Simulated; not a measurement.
**N₂ on a Cu(111) slab cut from the Fm-3m phase: a line through a two-coordinate scan**

Aim: follow the energy of N₂ on a Cu(111) slab cut from the Fm-3m phase (12 atoms of substrate and one adsorbate in a 2 × 2 cell) along one coordinate, height of the N2 axis above the plane of Cu9, with the other held at distance N13-N14 = 1.100 Å.

Computed with an electronic-structure code (DFT PBE, scalar-relativistic, plane waves, PAW, unless a step's input says otherwise).

8 further runs of the same task are left out: 8 set aside as unsound or not needed.

## (1) The starting structure

The structure is monoclinic, space group Cm (No. 8). The conventional cell has a = 8.891 Å, b = 5.133 Å, c = 22.124 Å, α = 90.00°, β = 90.00°, γ = 90.00°. Cu (site symmetry 1) is surrounded by 9 Cu at 2.54 to 2.57 Å. Cu (site symmetry m) is surrounded by 9 Cu at 2.54 to 2.57 Å. Cu (site symmetry m) is surrounded by 12 Cu at 2.54 to 2.57 Å. Cu (site symmetry 1) has 12 Cu at 2.54 to 2.57 Å as nearest neighbours. Cu (site symmetry m) is surrounded by 2 N at 1.54 Å. Around Cu (site symmetry 1) lie 9 Cu at 2.54 to 2.57 Å and 2 N at 2.75 Å. Only part of the 10 independent sites is listed.

As a file:

```
CELL_PARAMETERS angstrom
5.13324 0.00000 0.00000
-2.56662 4.44552 0.00000
0.00000 0.00000 22.12363
ATOMIC_POSITIONS crystal
Cu 0.33333 0.16667 0.18080
Cu 0.33333 0.66667 0.18080
Cu 0.83333 0.16667 0.18080
Cu 0.83333 0.66667 0.18080
Cu 0.16667 0.33333 0.27399
Cu 0.16667 0.83333 0.27399
Cu 0.66667 0.33333 0.27399
Cu 0.66667 0.83333 0.27399
Cu 0.00000 0.00000 0.36719
Cu 0.00000 0.50000 0.36719
Cu 0.50000 0.00000 0.36719
Cu 0.50000 0.50000 0.36719
N 0.89286 0.00000 0.43228
N 0.10714 0.00000 0.43228
```

This is the geometry of the first run shown, built on a cell relaxed beforehand with the same method.

## (2) The scan

Atoms count from 1 in the order of the input.

N2 lies flat over one site of a rigid substrate while its bond length and height are varied.

First coordinate, distance N13-N14: 8 values from 1.000 to 3.000 Å. Second coordinate, height of the N2 axis above the plane of Cu9: 8 values from 0.80 to 3.60 Å.

Nothing else is relaxed. Points are written as (first, second).

## (3) The run at (1.100 Å, 1.44 Å)

The cell repeats along c, and a dipole correction in the vacuum removes the field between the copies.

input.yaml

```yaml
crystal:
  lattice:
    - [5.1332392722, 0.0, 0.0]
    - [-2.5666196361, 4.4455156134, 0.0]
    - [0.0, 0.0, 22.1236283438]
  atoms:
    - { symbol: Cu, position: [0.3333333333, 0.1666666667, 0.1808021694] }
    - { symbol: Cu, position: [0.3333333333, 0.6666666667, 0.1808021694] }
    - { symbol: Cu, position: [0.8333333333, 0.1666666667, 0.1808021694] }
    - { symbol: Cu, position: [0.8333333333, 0.6666666667, 0.1808021694] }
    - { symbol: Cu, position: [0.1666666667, 0.3333333333, 0.2739941021] }
    - { symbol: Cu, position: [0.1666666667, 0.8333333333, 0.2739941021] }
    - { symbol: Cu, position: [0.6666666667, 0.3333333333, 0.2739941021] }
    - { symbol: Cu, position: [0.6666666667, 0.8333333333, 0.2739941021] }
    - { symbol: Cu, position: [0.0, 0.0, 0.367192407] }
    - { symbol: Cu, position: [0.0, 0.5, 0.367192407] }
    - { symbol: Cu, position: [0.5, 0.0, 0.367192407] }
    - { symbol: Cu, position: [0.5, 0.5, 0.367192407] }
    - { symbol: "N", position: [-0.1071448204, 0.0, 0.432281188] }
    - { symbol: "N", position: [0.1071448204, 0.0, 0.432281188] }
basis:
  ecutwfc: 420
kpoints:
  mp_grid: { grid: [6, 6, 1] }
hamiltonian:
  xc: pbe
scf:
  occupations: { method: gaussian, width: 0.1 }
output:
  forces: true
  eigenvalues: true
efield:
  axis: 3
  dipole_correction: true
  ramp_width: 0.04
```

Launch:

```
> dft run input.yaml --threads 4 --pin off --max-ram 12288MiB --backend cpu --events-out ev --progress --plain --runs-dir out
```

Log, cut to the lines that bear on the results:

```text
Warning: RAYON_NUM_THREADS=4 ignored (pool sized by the plan → 4); use --threads N
[...]
Pseudopotentials: kind: paw
Pseudopotential: Cu, paw, valence charge 19, recommended cutoff 420 eV (normal), Cu.paw
Pseudopotential: N, paw, valence charge 5, recommended cutoff 420 eV (normal), N.paw
Functional definition: PBE
[...]
Crystal: 14 atoms, lattice volume = 504.859 Å³
Basis set: ecut = 420 eV, 9907 PW (Γ), exchange–correlation on 72×72×300 points (8 copies of the dense FFT grid, shifted against one another)
Bands: 143, of which v1, the nominal top of the filled ones, is band 119 counted from 1 (118 counted from 0)
Symmetry: 2 space group operations
Space group: Cm (ITA 8), of the structure as read, at distance tolerance 8.0e-5 Å
k-points: 13 of 36 (time reversal used)
[...]
SCF iter   1: F=—  HF=-80260.337794 eV  |F-HF|=—  |Δ(HF+E_count)|=         —  Δρ=9.08e-3  dr2=4.45e-1  ethr=1.77e-3  p=0.059 e·Å  D=2.12e-2 V/Å  ΔV_dip=-0.47 eV  dr2_dipole=1.65e-2  V_vac-E_F(+/−)=4.42/4.89 eV  ⟨swp⟩=7.6  Hψ=8439  notcnv=0  defer=91
[...]
SCF iter  12: F=-80260.286012 eV  HF=-80260.286012 eV  |F-HF|=1.73e-7  |Δ(HF+E_count)|=   4.73e-7  Δρ=3.52e-6  dr2=5.15e-8  ethr=4.20e-11  p=0.067 e·Å  D=2.40e-2 V/Å  ΔV_dip=-0.53 eV  dr2_dipole=1.14e-9  V_vac-E_F(+/−)=4.23/4.76 eV  ⟨swp⟩=15.8  Hψ=9832  notcnv=0
[...]
SCF converged after 12 iterations
Free energy (F): -80260.286012 eV
[...]
E sigma→0 (E₀):  -80260.274014 eV
Entropy (-TS):   -0.023997 eV (-1.714 meV/atom)
Fermi energy:    1.972283 eV
Dipole field:    D = 0.023955 V/Å  (p = 0.066836 e·Å, saw-weighted, corrected)
Work function:   Φ+ = 4.2267 eV   Φ− = 4.7567 eV
Levels:          The Fermi level and band energies are counted from a zero that moves with the ramp; work functions are not
[...]
--- Forces (eV/Å), atoms counted from 1 ---
  atom   1  Cu    -0.02938654    -0.02836079    -0.00968884
  atom   2  Cu     0.00000000     0.01173655     0.00773021
  atom   3  Cu     0.02938654    -0.02836079    -0.00968884
  atom   4  Cu     0.00000000     0.04782892     0.02495683
  atom   5  Cu     0.00000000    -0.04020328    -0.10365691
  atom   6  Cu    -0.02044622     0.03185307    -0.03892957
  atom   7  Cu     0.00000000    -0.02229934     0.08306169
  atom   8  Cu     0.02044622     0.03185307    -0.03892957
[...]
--- Band table (eV; the first three rows and the last of 13) ---
[...]
```

Run time: 32 s. Hardware: 4 threads of Arm Neoverse V1, shared host; peak memory 1.8 GiB.

This gives work function 4.23 eV (top face), 4.76 eV (bottom face); dipole along +c 0.067 e·Å per cell.

## (4) The run at (1.100 Å, 2.08 Å)

Changes to input.yaml since step 3:

```diff
@@ -18,4 +18,4 @@
     - { symbol: Cu, position: [0.5, 0.5, 0.367192407] }
-    - { symbol: "N", position: [-0.1071448204, 0.0, 0.432281188] }
-    - { symbol: "N", position: [0.1071448204, 0.0, 0.432281188] }
+    - { symbol: "N", position: [-0.1071448204, 0.0, 0.4612095351] }
+    - { symbol: "N", position: [0.1071448204, 0.0, 0.4612095351] }
 basis:
```

Launch:

```
> dft run input.yaml --threads 4 --pin off --max-ram 12288MiB --backend cpu --events-out ev --progress --plain --runs-dir out
```

Log, cut to the lines that bear on the results:

```text
Warning: RAYON_NUM_THREADS=4 ignored (pool sized by the plan → 4); use --threads N
[...]
Pseudopotentials: kind: paw
Pseudopotential: Cu, paw, valence charge 19, recommended cutoff 420 eV (normal), Cu.paw
Pseudopotential: N, paw, valence charge 5, recommended cutoff 420 eV (normal), N.paw
Functional definition: PBE
[...]
Crystal: 14 atoms, lattice volume = 504.859 Å³
Basis set: ecut = 420 eV, 9907 PW (Γ), exchange–correlation on 72×72×300 points (8 copies of the dense FFT grid, shifted against one another)
Bands: 143, of which v1, the nominal top of the filled ones, is band 119 counted from 1 (118 counted from 0)
Symmetry: 2 space group operations
Space group: Cm (ITA 8), of the structure as read, at distance tolerance 8.0e-5 Å
k-points: 13 of 36 (time reversal used)
[...]
SCF converged after 12 iterations
Free energy (F): -80265.332701 eV
[...]
E sigma→0 (E₀):  -80265.304519 eV
Entropy (-TS):   -0.056364 eV (-4.026 meV/atom)
Fermi energy:    1.940302 eV
Dipole field:    D = 0.038716 V/Å  (p = 0.108020 e·Å, saw-weighted, corrected)
Work function:   Φ+ = 4.0622 eV   Φ− = 4.9187 eV
Levels:          The Fermi level and band energies are counted from a zero that moves with the ramp; work functions are not
[...]
--- Forces (eV/Å), atoms counted from 1 ---
  atom   1  Cu    -0.00672998    -0.00722018    -0.04260474
  atom   2  Cu     0.00000000     0.00134379     0.03750792
  atom   3  Cu     0.00672998    -0.00722018    -0.04260474
  atom   4  Cu     0.00000000     0.00850592    -0.01885973
  atom   5  Cu     0.00000000    -0.06553113     0.00208616
  atom   6  Cu    -0.05915986     0.03721952     0.02173695
  atom   7  Cu     0.00000000    -0.00382807     0.04283195
  atom   8  Cu     0.05915986     0.03721952     0.02173695
[...]
--- Band table (eV; the first three rows and the last of 13) ---
[...]
```

Wall time 31 s (4 threads of Arm Neoverse V1, shared host); peak memory 1.8 GiB.

This gives work function 4.06 eV (top face), 4.92 eV (bottom face); dipole along +c 0.108 e·Å per cell.

## (5) Point (1.100 Å, 2.60 Å)

Changes to input.yaml since step 4:

```diff
@@ -18,4 +18,4 @@
     - { symbol: Cu, position: [0.5, 0.5, 0.367192407] }
-    - { symbol: "N", position: [-0.1071448204, 0.0, 0.4612095351] }
-    - { symbol: "N", position: [0.1071448204, 0.0, 0.4612095351] }
+    - { symbol: "N", position: [-0.1071448204, 0.0, 0.4847138172] }
+    - { symbol: "N", position: [0.1071448204, 0.0, 0.4847138172] }
 basis:
```

Launch:

```
> dft run input.yaml --threads 4 --pin off --max-ram 12288MiB --backend cpu --events-out ev --progress --plain --runs-dir out
```

Log, cut to the lines that bear on the results:

```text
Warning: RAYON_NUM_THREADS=4 ignored (pool sized by the plan → 4); use --threads N
[...]
Pseudopotentials: kind: paw
Pseudopotential: Cu, paw, valence charge 19, recommended cutoff 420 eV (normal), Cu.paw
Pseudopotential: N, paw, valence charge 5, recommended cutoff 420 eV (normal), N.paw
Functional definition: PBE
[...]
Crystal: 14 atoms, lattice volume = 504.859 Å³
Basis set: ecut = 420 eV, 9907 PW (Γ), exchange–correlation on 72×72×300 points (8 copies of the dense FFT grid, shifted against one another)
Bands: 143, of which v1, the nominal top of the filled ones, is band 119 counted from 1 (118 counted from 0)
Symmetry: 2 space group operations
Space group: Cm (ITA 8), of the structure as read, at distance tolerance 8.0e-5 Å
k-points: 13 of 36 (time reversal used)
[...]
SCF converged after 14 iterations
Free energy (F): -80265.892692 eV
[...]
E sigma→0 (E₀):  -80265.861968 eV
Entropy (-TS):   -0.061448 eV (-4.389 meV/atom)
Fermi energy:    1.942630 eV
Dipole field:    D = 0.028591 V/Å  (p = 0.079771 e·Å, saw-weighted, corrected)
Work function:   Φ+ = 4.1493 eV   Φ− = 4.7818 eV
Levels:          The Fermi level and band energies are counted from a zero that moves with the ramp; work functions are not
[...]
--- Forces (eV/Å), atoms counted from 1 ---
  atom   1  Cu    -0.00236586    -0.00109770    -0.00492519
  atom   2  Cu     0.00000000    -0.00153844     0.03737774
  atom   3  Cu     0.00236586    -0.00109770    -0.00492519
  atom   4  Cu     0.00000000     0.00104737     0.00397729
  atom   5  Cu     0.00000000    -0.02406659    -0.00323392
  atom   6  Cu    -0.02179373     0.01510040     0.00249395
  atom   7  Cu     0.00000000    -0.00131347     0.00534335
  atom   8  Cu     0.02179373     0.01510040     0.00249395
[...]
--- Band table (eV; the first three rows and the last of 13) ---
[...]
```

Run time: 31 s. Hardware: 4 threads of Arm Neoverse V1, shared host; peak memory 1.8 GiB.

Read from this run: work function 4.15 eV (top face), 4.78 eV (bottom face); dipole along +c 0.080 e·Å per cell.

## (6) Grid point (1.100 Å, 3.00 Å)

Changes to input.yaml since step 5:

```diff
@@ -18,4 +18,4 @@
     - { symbol: Cu, position: [0.5, 0.5, 0.367192407] }
-    - { symbol: "N", position: [-0.1071448204, 0.0, 0.4847138172] }
-    - { symbol: "N", position: [0.1071448204, 0.0, 0.4847138172] }
+    - { symbol: "N", position: [-0.1071448204, 0.0, 0.5027940341] }
+    - { symbol: "N", position: [0.1071448204, 0.0, 0.5027940341] }
 basis:
```

Launch:

```
> dft run input.yaml --threads 4 --pin off --max-ram 12288MiB --backend cpu --events-out ev --progress --plain --runs-dir out
```

Log, cut to the lines that bear on the results:

```text
Warning: RAYON_NUM_THREADS=4 ignored (pool sized by the plan → 4); use --threads N
[...]
Pseudopotentials: kind: paw
Pseudopotential: Cu, paw, valence charge 19, recommended cutoff 420 eV (normal), Cu.paw
Pseudopotential: N, paw, valence charge 5, recommended cutoff 420 eV (normal), N.paw
Functional definition: PBE
[...]
Crystal: 14 atoms, lattice volume = 504.859 Å³
Basis set: ecut = 420 eV, 9907 PW (Γ), exchange–correlation on 72×72×300 points (8 copies of the dense FFT grid, shifted against one another)
Bands: 143, of which v1, the nominal top of the filled ones, is band 119 counted from 1 (118 counted from 0)
Symmetry: 2 space group operations
Space group: Cm (ITA 8), of the structure as read, at distance tolerance 8.0e-5 Å
k-points: 13 of 36 (time reversal used)
[...]
SCF converged after 14 iterations
Free energy (F): -80266.085887 eV
[...]
E sigma→0 (E₀):  -80266.051351 eV
Entropy (-TS):   -0.069072 eV (-4.934 meV/atom)
Fermi energy:    1.873216 eV
Dipole field:    D = 0.017187 V/Å  (p = 0.047952 e·Å, saw-weighted, corrected)
Work function:   Φ+ = 4.3551 eV   Φ− = 4.7354 eV
Levels:          The Fermi level and band energies are counted from a zero that moves with the ramp; work functions are not
[...]
--- Forces (eV/Å), atoms counted from 1 ---
  atom   1  Cu    -0.00010340     0.00015525     0.00120887
  atom   2  Cu     0.00000000    -0.00068418     0.01754725
  atom   3  Cu     0.00010340     0.00015525     0.00120887
  atom   4  Cu     0.00000000    -0.00056815     0.00445292
  atom   5  Cu     0.00000000    -0.00844836    -0.00392757
  atom   6  Cu    -0.00726234     0.00598606    -0.00193329
  atom   7  Cu     0.00000000    -0.00089635     0.00021635
  atom   8  Cu     0.00726234     0.00598606    -0.00193329
[...]
--- Band table (eV; the first three rows and the last of 13) ---
[...]
```

Wall time 35 s (4 threads of Arm Neoverse V1, shared host); peak memory 1.8 GiB.

This gives work function 4.36 eV (top face), 4.74 eV (bottom face); dipole along +c 0.048 e·Å per cell.

[end of part 1 of 2]
